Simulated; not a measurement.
**PbS: response to a displaced atom**

PbS is deformed so: atom 2 (S) moved by (0.035, 0.035, 0.000) Å. What stress and forces result, by LAPW, PAW and all-electron datasets made for the crystal?

Method: DFT PBE, scalar-relativistic.

1 further run of the same task is left out (it didn't finish). Runs told in other sessions of the task aren't counted.

## Step 1: The starting structure

Symmetry: Fm-3m, No. 225, cubic system. Conventional cell: a = 5.930 Å, b = 5.930 Å, c = 5.930 Å, α = 90.00°, β = 90.00°, γ = 90.00°. Pb (site symmetry m-3m) has 6 S at 2.96 to 2.97 Å in its first shell of neighbours. S (site symmetry m-3m) has 6 Pb at 2.96 to 2.97 Å in its first shell of neighbours.

As a file:

```cif
data_structure
_symmetry_space_group_name_H-M 'P 1'
_symmetry_Int_Tables_number 1
_cell_length_a 4.1931
_cell_length_b 4.1931
_cell_length_c 4.1931
_cell_angle_alpha 60.000
_cell_angle_beta 60.000
_cell_angle_gamma 60.000
_cell_volume 52.13
loop_
_atom_site_label
_atom_site_type_symbol
_atom_site_fract_x
_atom_site_fract_y
_atom_site_fract_z
_atom_site_occupancy
Pb1 Pb 0.00000 0.00000 0.00000 1
S1 S 0.50000 0.50000 0.50000 1
```

Atoms are numbered in the order of the input: Pb1, S2.

## Step 2: The deformed structure

Space group Fm-3m before, Imm2 after.

## Step 3: LAPW, all electrons

The input, input.yaml:

```yaml
crystal:
  lattice:
    - [0.0, 2.965, 2.965]
    - [2.965, 0.0, 2.965]
    - [2.965, 2.965, 0.0]
  atoms:
    - { symbol: Pb, position: [0.0, 0.0, 0.0] }
    - { symbol: S, position: [0.5, 0.5, 0.5119241147] }
kpoints:
  mp_grid: { grid: [8, 8, 8] }
scf:
  occupations: { method: fermi_dirac, width: 0.01 }
hamiltonian:
  xc: pbe
  pseudopotentials: { kind: all_electron, lapw: { basis_error: 0.0005 } }
output:
  forces: true
  stress: true
  eigenvalues: true
```

The run is started by

```bash
$ dft run input.yaml --threads 1 --pin off --max-ram 2048MiB --backend cpu --events-out ev --progress --plain --runs-dir out
```

Output, shortened:

```text
LAPW: plane waves up to 7.189 Å⁻¹, error target 5.0e-4 eV per atom; small_component_spin mean_spin; S in spheres of 1.291 Å, 14 of its electrons in bands, Dirac shells []; Pb in spheres of 1.639 Å, 36 of its electrons in bands, Dirac shells []
[...]
Pseudopotentials: kind: all_electron
Pseudopotential: Pb, LAPW, valence charge 36, Koelling and Harmon's equation, gaussian nucleus
Pseudopotential: S, LAPW, valence charge 14, Koelling and Harmon's equation, gaussian nucleus
Functional definition: PBE
[...]
Crystal: 2 atoms, lattice volume = 52.132 Å³
Basis set: ecut = 196.92253366360143 eV, 331 PW (Γ), exchange–correlation at level 2
Bands: 30, of which v1, the nominal top of the filled ones, is band 25 counted from 1 (24 counted from 0)
Symmetry: 4 space group operations
Space group: Imm2 (ITA 44), of the structure as read, at distance tolerance 3.7e-5 Å
k-points: 95 of 512 (time reversal used)
[...]
SCF iter   1: F=—  HF=-578930.833868 eV  |F-HF|=—  |Δ(HF+E_count)|=         —  Δρ=3.42e-2  dr2=1.40e0  ethr=2.79e-3  ⟨swp⟩=2.1  Hψ=17729  notcnv=0
[...]
the basis was enlarged: its passes take 104.8 KiB over the memory plan, 1 of 1 planned eigensolver slots
[...]
SCF iter   8: F=-578930.352734 eV  HF=-578930.352734 eV  |F-HF|=6.40e-9  |Δ(HF+E_count)|=   8.27e-8  Δρ=2.25e-6  dr2=2.50e-9  ethr=3.09e-10  ⟨swp⟩=2.9  Hψ=8666  notcnv=0
[...]
SCF converged after 8 iterations
Free energy (F): -578930.352734 eV
[...]
E sigma→0 (E₀):  -578930.352734 eV
Fermi energy:    11.699662 eV
[...]
--- Forces (eV/Å), atoms counted from 1 ---
  atom   1  Pb     0.01897263     0.01897263     0.00000000
  atom   2  S     -0.01897317    -0.01897317     0.00000000
[...]
--- Stress (GPa, compression-positive) ---
        2.336655       0.011986       0.000000
        0.011986       2.336655       0.000000
        0.000000       0.000000       2.283926
  P = ⅓ Tr σ = 2.3191 GPa (23.191 kbar)
--- Band table (eV; the first three rows and the last of 95) ---
[...]
```

Wall time 46 s (1 thread of Arm Neoverse V1, shared host); peak memory 0.4 GiB.

This run gives: pressure 2.32 GPa; gap on the k mesh 0.36 eV; largest force 0.027 eV/Å.

## Step 4: PAW with frozen cores

input.yaml, as its differences from that of step 3:

```diff
@@ -14,3 +14,3 @@
   xc: pbe
-  pseudopotentials: { kind: all_electron, lapw: { basis_error: 0.0005 } }
+  pseudopotentials: { kind: paw }
 output:
@@ -19 +19,6 @@
   eigenvalues: true
+  efg: { contact_densities: true }
+  write_density: true
+  write_potential: true
+  elf: true
+  volumetric_format: npy
```

The run is started by

```bash
$ dft run input.yaml --threads 1 --pin off --max-ram 2048MiB --backend cpu --events-out ev --progress --plain --runs-dir out
```

Output, shortened:

```text
Pb: output.efg is read without spin–orbit coupling, which moves field gradients at and beside such atoms by some per cent and up to a factor of two; PAW files take it under magnetization.noncollinear and magnetization.spin_orbit
[...]
Pseudopotentials: kind: paw
Pseudopotential: Pb, paw, valence charge 14, recommended cutoff 420 eV (normal)
Pseudopotential: S, paw, valence charge 6, recommended cutoff 420 eV (normal)
[... 1 set-up line as earlier in the session ...]
[...]
Crystal: 2 atoms, lattice volume = 52.132 Å³
Basis set: ecut = 420 eV, 965 PW (Γ), exchange–correlation on 60×60×60 points (8 copies of the dense FFT grid, shifted against one another)
Bands: 14, of which v1, the nominal top of the filled ones, is band 10 counted from 1 (9 counted from 0)
[... 2 set-up lines as earlier in the session ...]
[...]
--- Forces (eV/Å), atoms counted from 1 ---
  atom   1  Pb     0.01894663     0.01894663     0.00000000
  atom   2  S     -0.01894948    -0.01894948     0.00000000
[...]
--- Stress (GPa, compression-positive) ---
        2.327884       0.011993      -0.000000
        0.011993       2.327884       0.000000
        0.000000       0.000000       2.275109
  P = ⅓ Tr σ = 2.3103 GPa (23.103 kbar)
--- PAW observables at the nuclei: V_zz in 10²¹ V/m², potentials from the cell's mean, atoms counted from 1 ---
  atom   1  Pb V_zz =    +0.261991   η = 0.0229   by run symmetry: allowed
            electrostatic potential = -17478.194496 V   contact ρ = 16532736.620727 e/Å³
  atom   2  S  V_zz =    +0.023182   η = 0.3378   by run symmetry: allowed
            electrostatic potential = -1636.654310 V   contact ρ = 19770.068695 e/Å³
--- Band table (eV; the first three rows and the last of 95) ---
  k-point 0: bands = ["-8.3686", "-8.3684", "-8.3683", "-8.3529", "-8.3529", "-5.1463", "2.4390", "6.2777", "6.2837", "6.2840", "13.6568", "13.6585", "13.6810", "15.1589"]
[...]
```

Run time: 12 s. Hardware: 1 thread of Arm Neoverse V1, shared host; peak memory 0.42 GiB.

This run gives: pressure 2.31 GPa; gap on the k mesh 0.36 eV; largest force 0.027 eV/Å; Vzz Pb1 0.26 (η = 0.02), S2 0.02 (η = 0.34) (10²¹ V/m²).

The fields are shown in the conventional cell of this run's space group, carried over from its grid by interpolation.

Density in a lattice plane of the grid's cell (edges 4.19 and 4.19 Å, at 0.000 of the third edge), which holds Pb and S.

Ten even steps from ' ' (0.02 e/Å³) to '@' (10.27 e/Å³):
```
%%##++--::..                          ..::--++##
++==--::..                              ..::--==
::::::..                                  ..::::
....                                          ..
                                                
                                                
                    ..........                  
                  ....      ....                
                  ..          ..                
                                                
                  ..          ..                
                    ..........                  
                        ..                      
                                                
                                                
....                                          ..
::::::..                                  ..::::
++==--::..                              ..::--==
%%##++--::..                          ..::--++##
@@%%**==::..                          ..::==**%%
```
Columns run along the first of these edges and rows up along the second, over one cell in 24 and 20 even steps from the bottom left corner. Atoms in the plane (fractional): Pb at (0.00, 0.00), S at (0.50, 0.51).

ELF in the same plane.

Ten even steps from '0' (0.00) to '9' (0.86):
```
000244432110001123444200
002344322112221122344320
334443322345554322334443
554433234578887543233445
444322346899999864322344
332223579999999997532223
211235799999899999753211
011246899975457999864211
001357999741014799975310
001358999730003799985310
001257999852125899975210
111236899987678999863211
221124689999999998642112
332222468999999986422223
444322235789998753222344
555443223456765432234455
334444322223332222344443
002344432111111123444320
000245432100000123454200
000134432100000123443100
```
Columns run along the first of these edges and rows up along the second, over one cell in 24 and 20 even steps from the bottom left corner. Atoms in the plane (fractional): Pb at (0.00, 0.00), S at (0.50, 0.51).

Both are smooth fields of the valence electrons: close to the nuclei they are not physical.

The highest ELF values outside the cores: 0.86 in the shell around S, 0.8 Å from S.

## Step 5: All-electron PAW on datasets made for the crystal

input.yaml, as its differences from that of step 4:

```diff
@@ -14,3 +14,3 @@
   xc: pbe
-  pseudopotentials: { kind: paw }
+  pseudopotentials: { kind: all_electron, datasets: crystal }
 output:
@@ -20,5 +20 @@
   efg: { contact_densities: true }
-  write_density: true
-  write_potential: true
-  elf: true
-  volumetric_format: npy
```

The run is started by

```bash
$ dft run input.yaml --threads 1 --pin off --max-ram 2048MiB --backend cpu --events-out ev --progress --plain --runs-dir out
```

Output, shortened:

```text
[...]
Pb: output.efg is read without spin–orbit coupling, which moves field gradients at and beside such atoms by some per cent and up to a factor of two; PAW files take it under magnetization.noncollinear and magnetization.spin_orbit
[...]
[... 1 set-up line as earlier in the session ...]
Pseudopotential: Pb, paw, valence charge 14, recommended cutoff 260 eV (normal), Koelling and Harmon's equation, gaussian nucleus
Pseudopotential: S, paw, valence charge 6, recommended cutoff 260 eV (normal), Koelling and Harmon's equation, gaussian nucleus
[... 1 set-up line as earlier in the session ...]
[...]
Crystal: 2 atoms, lattice volume = 52.132 Å³
Basis set: ecut = 260 eV, 531 PW (Γ), exchange–correlation on 48×48×48 points (8 copies of the dense FFT grid, shifted against one another)
Bands: 14, of which v1, the nominal top of the filled ones, is band 10 counted from 1 (9 counted from 0)
[... 1 set-up line as earlier in the session ...]
[...]
--- Forces (eV/Å), atoms counted from 1 ---
  atom   1  Pb     0.01902054     0.01902054     0.00000000
  atom   2  S     -0.01896690    -0.01896690     0.00000000
[...]
--- Stress (GPa, compression-positive) ---
        2.336291       0.011990       0.000000
        0.011990       2.336291       0.000000
        0.000000       0.000000       2.283519
  P = ⅓ Tr σ = 2.3187 GPa (23.187 kbar)
--- PAW observables at the nuclei: V_zz in 10²¹ V/m², potentials from the cell's mean, atoms counted from 1 ---
  atom   1  Pb V_zz =    +0.266925   η = 0.0410   by run symmetry: allowed
            electrostatic potential = -17478.099367 V   contact ρ = 16521574.163802 e/Å³
  atom   2  S  V_zz =    +0.023251   η = 0.3252   by run symmetry: allowed
            electrostatic potential = -1636.549425 V   contact ρ = 19788.170891 e/Å³
--- Band table (eV; the first three rows and the last of 95) ---
  k-point 0: bands = ["-5.3207", "-5.3205", "-5.3204", "-5.3053", "-5.3052", "-2.0942", "5.4911", "9.3293", "9.3352", "9.3355", "16.7082", "16.7099"]
[...]
```

It took 19 s on 1 thread of Arm Neoverse V1, shared host; peak memory 0.53 GiB.

Result: pressure 2.32 GPa; gap on the k mesh 0.36 eV; largest force 0.027 eV/Å; Vzz Pb1 0.27 (η = 0.04), S2 0.02 (η = 0.33) (10²¹ V/m²).

## Step 6: Stress and forces compared

Stress (GPa, compression positive):

| method | xx | yy | zz | yz | xz | xy |
| --- | --- | --- | --- | --- | --- | --- |
| LAPW | 2.34 | 2.34 | 2.28 | 0.00 | 0.00 | 0.01 |
| PAW | 2.33 | 2.33 | 2.28 | 0.00 | 0.00 | 0.01 |
| crystal datasets | 2.34 | 2.34 | 2.28 | 0.00 | 0.00 | 0.01 |

Forces (eV/Å):

| atom | LAPW x | LAPW y | LAPW z | PAW x | PAW y | PAW z | crystal datasets x | crystal datasets y | crystal datasets z |
| --- | --- | --- | --- | --- | --- | --- | --- | --- | --- |
| Pb1 | 0.019 | 0.019 | 0.000 | 0.019 | 0.019 | 0.000 | 0.019 | 0.019 | 0.000 |
| S2 | -0.019 | -0.019 | 0.000 | -0.019 | -0.019 | 0.000 | -0.019 | -0.019 | 0.000 |

```
          method  pressure (GPa)  gap on the k mesh (eV)  largest force (eV/Å)  Vzz Pb1 (10²¹ V/m²)  Vzz S2 (10²¹ V/m²)  SCF cycles, by the record's count  time
            LAPW            2.32                    0.36                 0.027                    –                   –                                  8  46 s
             PAW            2.31                    0.36                 0.027                 0.26                0.02                                  6  12 s
crystal datasets            2.32                    0.36                 0.027                 0.27                0.02                                  8  19 s
```

## Step 7: Outcome

| quantity | value |
| --- | --- |
| pressure | LAPW 2.32, PAW 2.31, crystal datasets 2.32 GPa |
| largest shear or deviatoric stress (LAPW) | 0.04 GPa |
| force on S2 along the move | -0.027 eV/Å |

What this shows: S2 feels a force against its move, a stiffness of 0.54 eV/Å² with all periodic images moving together. No run of the undeformed cell stands beside it, so pressure and stress hold what the given cell had before the change, as far as its symmetry allows. PAW: stress within 0.01 GPa of LAPW, forces within 1 meV/Å. Crystal datasets: stress within 0.01 GPa of LAPW, forces within 1 meV/Å. Spin-orbit coupling is left out, though the cell holds Pb; in elements this heavy it can shift bands and gaps by tenths of an eV.
